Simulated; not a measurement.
**CH₅BClFSSi: a spread of methods and bases**

Aim: run CH₅BClFSSi under a spread of inputs, and see what each costs and gives.

The runs use an electronic-structure code, Gaussian basis; the settings change from run to run.

## 1. The relaxed structure

The geometry comes from an earlier relaxation with PBE0-D4 in a triple-zeta def2 set; it is a stationary point, not always the lowest conformer.

11 atoms, charge 0, spin multiplicity 1.

Atoms are counted from 1 here; the program's logs count them from 0.

Bond lengths: B1–C2 1.549 Å, B1–H7 1.193 Å, B1–H8 1.203 Å, C2–S3 1.858 Å, C2–H9 1.085 Å, C2–H10 1.087 Å, S3–Si4 2.140 Å, Si4–F5 1.589 Å, Si4–Cl6 2.031 Å, Si4–H11 1.468 Å. Angles: C2–B1–H7 121.1°, C2–B1–H8 118.0°, H7–B1–H8 120.3°, B1–C2–S3 75.9°, B1–C2–H9 122.6°, B1–C2–H10 120.1°, S3–C2–H9 110.6°, S3–C2–H10 105.6°, H9–C2–H10 112.8°, C2–S3–Si4 102.9°, S3–Si4–F5 104.6°, S3–Si4–Cl6 112.0°, S3–Si4–H11 113.7°, F5–Si4–Cl6 108.3°, F5–Si4–H11 107.3°, Cl6–Si4–H11 110.5°.

## 2. HSE06/def2-TZVPD

Set apart from the defaults: charge +1, multiplicity 2, restricted open-shell orbitals, atoms shaken by 0.15 Å, the search for lower states set to off.

in.yaml

```yaml
crystal:
  periodic: [false, false, false]
  atoms:
    - {symbol: B, position_ang: [0.304326, -1.724833, -0.067571]}
    - {symbol: C, position_ang: [1.217256, -0.604254, 0.766666]}
    - {symbol: S, position_ang: [1.232165, 0.351010, -0.513029]}
    - {symbol: Si, position_ang: [-0.865503, 1.029503, -0.303172]}
    - {symbol: F, position_ang: [-0.865089, 2.573507, -1.234708]}
    - {symbol: Cl, position_ang: [-1.348774, 1.559586, 1.262086]}
    - {symbol: H, position_ang: [0.655028, -2.521179, -0.740749]}
    - {symbol: H, position_ang: [-0.712543, -1.480184, 0.204619]}
    - {symbol: H, position_ang: [0.876003, 0.141325, 1.678203]}
    - {symbol: H, position_ang: [2.279776, -0.898977, 1.145522]}
    - {symbol: H, position_ang: [-1.918975, 0.624054, -1.628031]}
basis:
  gaussian: {orbitals: def2-TZVPD}
total_charge: 1
magnetization: {spin_polarized: false, initial_magnetization: 1}
hamiltonian: {xc: {name: HSE06}}
scf: {lower_state_search: off}
output: {forces: true}
```

Launch:

```
$ dft run in.yaml --threads 4 --pin off --events-out ev --progress --plain --max-ram 10444MiB
```

Output, shortened:

```text
Functional definition: HSE06
  name "HSE06"
  cite "Heyd, Scuseria & Ernzerhof, J. Chem. Phys. 118, 8207 (2003) doi:10.1063/1.1564060"
  cite "Krukau, Vydrov, Izmaylov & Scuseria, J. Chem. Phys. 125, 224106 (2006) doi:10.1063/1.2404663"
  cite "Heyd & Scuseria, J. Chem. Phys. 120, 7274 (2004) doi:10.1063/1.1668634"
  cite "Ernzerhof & Perdew, J. Chem. Phys. 109, 3313 (1998) doi:10.1063/1.476928"
  cite "Perdew, Burke & Ernzerhof, Phys. Rev. Lett. 77, 3865 (1996) doi:10.1103/PhysRevLett.77.3865"
  parent pbe
[...]
  # The whole range is PBE's own exchange, as in plane waves. The composition of these papers is wPBEh.
[...]
1710 factors; their error is unknown
177 factors; integrals over basis functions are off by at most 1.6e-6 eV
[...]
mean field -35722.64260443 eV, -1312.7829020360 hartree, gradient 1.7e-6 eV, S^2 0.750000; 0 other end points of the search recorded, 0 dependent functions left out
[...]
reference -35722.64266789 eV, -1312.7829043680 hartree; 36, 35 occupied and 258, 259 virtual orbitals, 1710 factors
Total energy: -35722.64266789 eV, -1312.7829043680 hartree
Atom 0 at     0.304326    -1.724833    -0.067571 Å, force     2.020894     1.554143     1.894471 eV/Å
Atom 1 at     1.217256    -0.604254     0.766666 Å, force     2.490762    -0.590932     6.648669 eV/Å
Atom 2 at     1.232165     0.351010    -0.513029 Å, force     0.037788     2.612695    -4.522007 eV/Å
Atom 3 at    -0.865503     1.029503    -0.303172 Å, force     0.756769     1.250322   -15.123140 eV/Å
Atom 4 at    -0.865089     2.573507    -1.234708 Å, force     0.747972    -2.930084     1.854123 eV/Å
Atom 5 at    -1.348774     1.559586     1.262086 Å, force    -3.141523     2.660745    10.697302 eV/Å
Atom 6 at     0.655028    -2.521179    -0.740749 Å, force     1.143495    -1.654988    -1.547855 eV/Å
Atom 7 at    -0.712543    -1.480184     0.204619 Å, force    -3.725124     0.479816     0.643457 eV/Å
Atom 8 at     0.876003     0.141325     1.678203 Å, force    -0.237456    -2.730980    -1.573249 eV/Å
Atom 9 at     2.279776    -0.898977     1.145522 Å, force    -1.611842    -0.106311    -1.195869 eV/Å
Atom 10 at    -1.918975     0.624054    -1.628031 Å, force     1.518265    -0.544426     2.224099 eV/Å
Dipole moment:     0.545809    -1.073205     0.514787 e Å
Checks for a lower state left out: stability, starts, cluster_reference, orbital_swaps, neighbouring_geometries, increment
```

Run time: 13 s. Hardware: 4 threads of Arm Neoverse V1, shared host; peak memory 1.3 GiB.

Largest force 15.194 eV/Å.

## 3. B2PLYP/cc-pVTZ-DK

Set apart from the defaults: high accuracy, the search for lower states set to full.

in.yaml

```yaml
crystal:
  periodic: [false, false, false]
  atoms:
    - {symbol: B, position_ang: [0.265232, -1.450940, -0.005088]}
    - {symbol: C, position_ang: [1.192756, -0.524882, 0.820641]}
    - {symbol: S, position_ang: [0.996078, 0.361720, -0.799836]}
    - {symbol: Si, position_ang: [-0.952020, 1.232810, -0.635286]}
    - {symbol: F, position_ang: [-0.824406, 2.641711, -1.358539]}
    - {symbol: Cl, position_ang: [-1.480216, 1.555888, 1.298754]}
    - {symbol: H, position_ang: [0.707548, -2.357000, -0.643564]}
    - {symbol: H, position_ang: [-0.923285, -1.331245, 0.136592]}
    - {symbol: H, position_ang: [0.828299, 0.088589, 1.637877]}
    - {symbol: H, position_ang: [2.253139, -0.750464, 0.904122]}
    - {symbol: H, position_ang: [-1.997926, 0.476812, -1.335076]}
basis:
  gaussian: {orbitals: cc-pVTZ-DK}
hamiltonian: {xc: {name: B2PLYP}}
accuracy: high
scf: {lower_state_search: full}
output: {forces: true}
```

Same command.

Output, shortened:

```text
Functional definition: B2PLYP
  name "B2PLYP"
  cite "Grimme, J. Chem. Phys. 124, 034108 (2006) doi:10.1063/1.2148954"
  cite "Becke, Phys. Rev. A 38, 3098 (1988) doi:10.1103/PhysRevA.38.3098"
  cite "Lee, Yang & Parr, Phys. Rev. B 37, 785 (1988) doi:10.1103/PhysRevB.37.785"
[...]
4631 factors; integrals over basis functions are off by at most 4.1e-9 eV
[...]
mean field -35818.92798909 eV, -1316.3213246578 hartree, gradient 2.1e-8 eV, S^2 0.000000; 0 other end points of the search recorded, 0 dependent functions left out
18 core orbitals not correlated: weight in the atoms' cores, before any rotation towards them, 1.000 or more for the frozen orbitals, at most 0.000 for the correlated occupied ones
reference -35818.92801839 eV, -1316.3213257344 hartree; 18, 18 occupied and 226, 226 virtual orbitals, 4631 factors
second order -33.64825459 eV of doubles, -0.00000000 eV of singles
[...]
Atom 1 at     1.192756    -0.524882     0.820641 Å, force     0.128135    -0.144671     0.394301 eV/Å
Atom 2 at     0.996078     0.361720    -0.799836 Å, force     0.201383     0.295174    -0.414356 eV/Å
Atom 3 at    -0.952020     1.232810    -0.635286 Å, force    -0.248478    -0.278182    -0.170439 eV/Å
Atom 4 at    -0.824406     2.641711    -1.358539 Å, force     0.030205     0.361919    -0.188987 eV/Å
Atom 5 at    -1.480216     1.555888     1.298754 Å, force    -0.102464     0.063564     0.284446 eV/Å
Atom 6 at     0.707548    -2.357000    -0.643564 Å, force    -0.060877     0.128952     0.107196 eV/Å
Atom 7 at    -0.923285    -1.331245     0.136592 Å, force     0.209432    -0.050104    -0.024713 eV/Å
Atom 8 at     0.828299     0.088589     1.637877 Å, force     0.057014    -0.092606    -0.096835 eV/Å
Atom 9 at     2.253139    -0.750464     0.904122 Å, force    -0.128802     0.026789    -0.002703 eV/Å
Atom 10 at    -1.997926     0.476812    -1.335076 Å, force     0.093427     0.062876     0.065385 eV/Å
Dipole moment:     0.114866     0.008658     0.115124 e Å
```

Wall time 84 s (4 threads of Arm Neoverse V1, shared host); peak memory 2.3 GiB.

Largest force 0.547 eV/Å, dipole 0.78 D.

## 4. r2SCAN0/cc-pVTZ

Set apart from the defaults: atoms shaken by 0.03 Å, relativity set to scalar, high accuracy.

in.yaml

```yaml
crystal:
  periodic: [false, false, false]
  atoms:
    - {symbol: B, position_ang: [0.301551, -1.501322, -0.020782]}
    - {symbol: C, position_ang: [1.139690, -0.471738, 0.867262]}
    - {symbol: S, position_ang: [0.977079, 0.368122, -0.768702]}
    - {symbol: Si, position_ang: [-0.925389, 1.265121, -0.630001]}
    - {symbol: F, position_ang: [-0.797008, 2.622487, -1.376631]}
    - {symbol: Cl, position_ang: [-1.449367, 1.626367, 1.292965]}
    - {symbol: H, position_ang: [0.709044, -2.349699, -0.611390]}
    - {symbol: H, position_ang: [-0.992500, -1.317448, 0.202256]}
    - {symbol: H, position_ang: [0.848915, 0.105987, 1.652152]}
    - {symbol: H, position_ang: [2.272182, -0.769285, 0.906162]}
    - {symbol: H, position_ang: [-2.054106, 0.479740, -1.306425]}
basis:
  gaussian: {orbitals: cc-pVTZ}
hamiltonian: {xc: {name: r2SCAN0}, pseudopotentials: {relativity: scalar}}
accuracy: high
output: {forces: true}
```

The command is unchanged.

Output, shortened:

```text
Functional definition: r2SCAN0
  name "r2SCAN0"
  cite "Bursch, Neugebauer, Ehlert & Grimme, J. Chem. Phys. 156, 134105 (2022) doi:10.1063/5.0086040"
  cite "Furness, Kaplan, Ning, Perdew & Sun, J. Phys. Chem. Lett. 11, 8208 (2020) doi:10.1021/acs.jpclett.0c02405"
  cite "Furness, Kaplan, Ning, Perdew & Sun, J. Phys. Chem. Lett. 11, 9248 (2020) doi:10.1021/acs.jpclett.0c03077"
  parent r2scan
[...]
4618 factors; integrals over basis functions are off by at most 3.9e-9 eV
[...]
mean field -35825.49979430 eV, -1316.5628340447 hartree, gradient 3.1e-8 eV, S^2 0.000000; 0 other end points of the search recorded, 0 dependent functions left out
[...]
reference -35825.49979503 eV, -1316.5628340712 hartree; 36, 36 occupied and 226, 226 virtual orbitals, 4618 factors
Total energy: -35825.49979503 eV, -1316.5628340712 hartree
Relativity: scalar
[...]
Atom 1 at     1.139690    -0.471738     0.867262 Å, force     3.403604    -3.482859    -2.870246 eV/Å
Atom 2 at     0.977079     0.368122    -0.768702 Å, force     0.443110    -0.113460    -0.107325 eV/Å
Atom 3 at    -0.925389     1.265121    -0.630001 Å, force    -1.619224    -1.599051    -0.097997 eV/Å
Atom 4 at    -0.797008     2.622487    -1.376631 Å, force     0.158453     1.116694    -0.576763 eV/Å
Atom 5 at    -1.449367     1.626367     1.292965 Å, force    -0.004385     0.071787     0.181875 eV/Å
Atom 6 at     0.709044    -2.349699    -0.611390 Å, force     0.913962    -1.588476    -1.068800 eV/Å
Atom 7 at    -0.992500    -1.317448     0.202256 Å, force     1.967883    -0.534733    -0.637999 eV/Å
Atom 8 at     0.848915     0.105987     1.652152 Å, force    -0.987994     1.361600     1.918629 eV/Å
Atom 9 at     2.272182    -0.769285     0.906162 Å, force    -2.165585     0.881035     0.129348 eV/Å
Atom 10 at    -2.054106     0.479740    -1.306425 Å, force     0.905941     0.610920     0.475964 eV/Å
Dipole moment:     0.188013    -0.014423     0.091720 e Å
```

Run time: 43 s. Hardware: 4 threads of Arm Neoverse V1, shared host; peak memory 2.3 GiB.

Largest force 5.653 eV/Å, dipole 1.01 D.

## 5. BHLYP/pcseg-2

Options: unrestricted orbitals, atoms shaken by 0.15 Å.

in.yaml

```yaml
crystal:
  periodic: [false, false, false]
  atoms:
    - {symbol: B, position_ang: [-0.148489, -1.274529, -0.021441]}
    - {symbol: C, position_ang: [1.139642, -0.505345, 0.642325]}
    - {symbol: S, position_ang: [0.822474, 0.509565, -0.717887]}
    - {symbol: Si, position_ang: [-1.082745, 1.265393, -0.620655]}
    - {symbol: F, position_ang: [-1.064442, 2.454091, -1.556214]}
    - {symbol: Cl, position_ang: [-1.255236, 1.331365, 1.139783]}
    - {symbol: H, position_ang: [0.744119, -2.393716, -0.613910]}
    - {symbol: H, position_ang: [-1.034158, -1.636714, 0.055028]}
    - {symbol: H, position_ang: [1.036786, 0.367184, 1.753324]}
    - {symbol: H, position_ang: [2.275701, -0.524958, 0.816883]}
    - {symbol: H, position_ang: [-1.868778, 0.530496, -1.114862]}
basis:
  gaussian: {orbitals: pcseg-2}
magnetization: {spin_polarized: true, initial_magnetization: 0}
hamiltonian: {xc: {name: BHLYP}}
```

The command is unchanged.

Output:

```text
Functional definition: BHLYP
  name "BHLYP"
  cite "Becke, J. Chem. Phys. 98, 1372 (1993) doi:10.1063/1.464304"
  cite "Becke, Phys. Rev. A 38, 3098 (1988) doi:10.1103/PhysRevA.38.3098"
  cite "Lee, Yang & Parr, Phys. Rev. B 37, 785 (1988) doi:10.1103/PhysRevB.37.785"
  parameter a = 0.5
  exchange = (1 - a)*b88_x + a*exact_x
  correlation = lyp_c
1752 factors; their error is unknown
mean field evaluation 1: about -35739.5650 eV, gradient 3.2e1 eV
mean field evaluation 2: about -35738.9164 eV, gradient 3.5e1 eV
mean field evaluation 4: about -35744.0280 eV, gradient 1.1e0 eV
mean field evaluation 8: about -35744.3935 eV, gradient 5.4e-2 eV
mean field evaluation 16: about -35744.3935 eV, gradient 7.4e-5 eV
mean field -35744.39348512 eV, -1313.5822321579 hartree, gradient 7.4e-5 eV, S^2 0.000000; 0 other end points of the search recorded, 0 dependent functions left out
reference -35744.39369090 eV, -1313.5822397203 hartree; 36, 36 occupied and 226, 226 virtual orbitals, 1752 factors
Total energy: -35744.39369090 eV, -1313.5822397203 hartree
```

Wall time 10 s (4 threads of Arm Neoverse V1, shared host); peak memory 1.1 GiB.

⟨S²⟩ 0.000.

## 6. SVWN5/cc-pVTZ-DK

This run has the search for lower states set to light.

in.yaml

```yaml
crystal:
  periodic: [false, false, false]
  atoms:
    - {symbol: B, position_ang: [0.265232, -1.450940, -0.005088]}
    - {symbol: C, position_ang: [1.192756, -0.524882, 0.820641]}
    - {symbol: S, position_ang: [0.996078, 0.361720, -0.799836]}
    - {symbol: Si, position_ang: [-0.952020, 1.232810, -0.635286]}
    - {symbol: F, position_ang: [-0.824406, 2.641711, -1.358539]}
    - {symbol: Cl, position_ang: [-1.480216, 1.555888, 1.298754]}
    - {symbol: H, position_ang: [0.707548, -2.357000, -0.643564]}
    - {symbol: H, position_ang: [-0.923285, -1.331245, 0.136592]}
    - {symbol: H, position_ang: [0.828299, 0.088589, 1.637877]}
    - {symbol: H, position_ang: [2.253139, -0.750464, 0.904122]}
    - {symbol: H, position_ang: [-1.997926, 0.476812, -1.335076]}
basis:
  gaussian: {orbitals: cc-pVTZ-DK}
hamiltonian: {xc: {name: SVWN5}}
scf: {lower_state_search: light}
```

Launched as before.

Output:

```text
Functional definition: SVWN5
  name "SVWN5"
  cite "Dirac, Proc. Camb. Phil. Soc. 26, 376 (1930) doi:10.1017/S0305004100016108"
  cite "Slater, Phys. Rev. 81, 385 (1951) doi:10.1103/PhysRev.81.385"
  cite "Vosko, Wilk & Nusair, Can. J. Phys. 58, 1200 (1980) doi:10.1139/p80-159"
  exchange = slater_x
  correlation = vwn5_c
1641 factors; their error is unknown
mean field evaluation 1: about -35683.4376 eV, gradient 7.4e1 eV
mean field evaluation 2: about -35605.1993 eV, gradient 1.6e2 eV
mean field evaluation 4: about -35695.6185 eV, gradient 1.8e1 eV
mean field evaluation 8: about -35696.4337 eV, gradient 1.6e-1 eV
mean field evaluation 16: about -35696.3648 eV, gradient 6.6e-4 eV
mean field -35696.36479415 eV, -1311.8172103199 hartree, gradient 1.4e-5 eV, S^2 0.000000; 0 other end points of the search recorded, 0 dependent functions left out
reference -35696.36483391 eV, -1311.8172117810 hartree; 36, 36 occupied and 226, 226 virtual orbitals, 1641 factors
Total energy: -35696.36483391 eV, -1311.8172117810 hartree
Relativity: scalar
```

It took 2 s on 4 threads of Arm Neoverse V1, shared host.

(Part 1 of 2 ends here.)
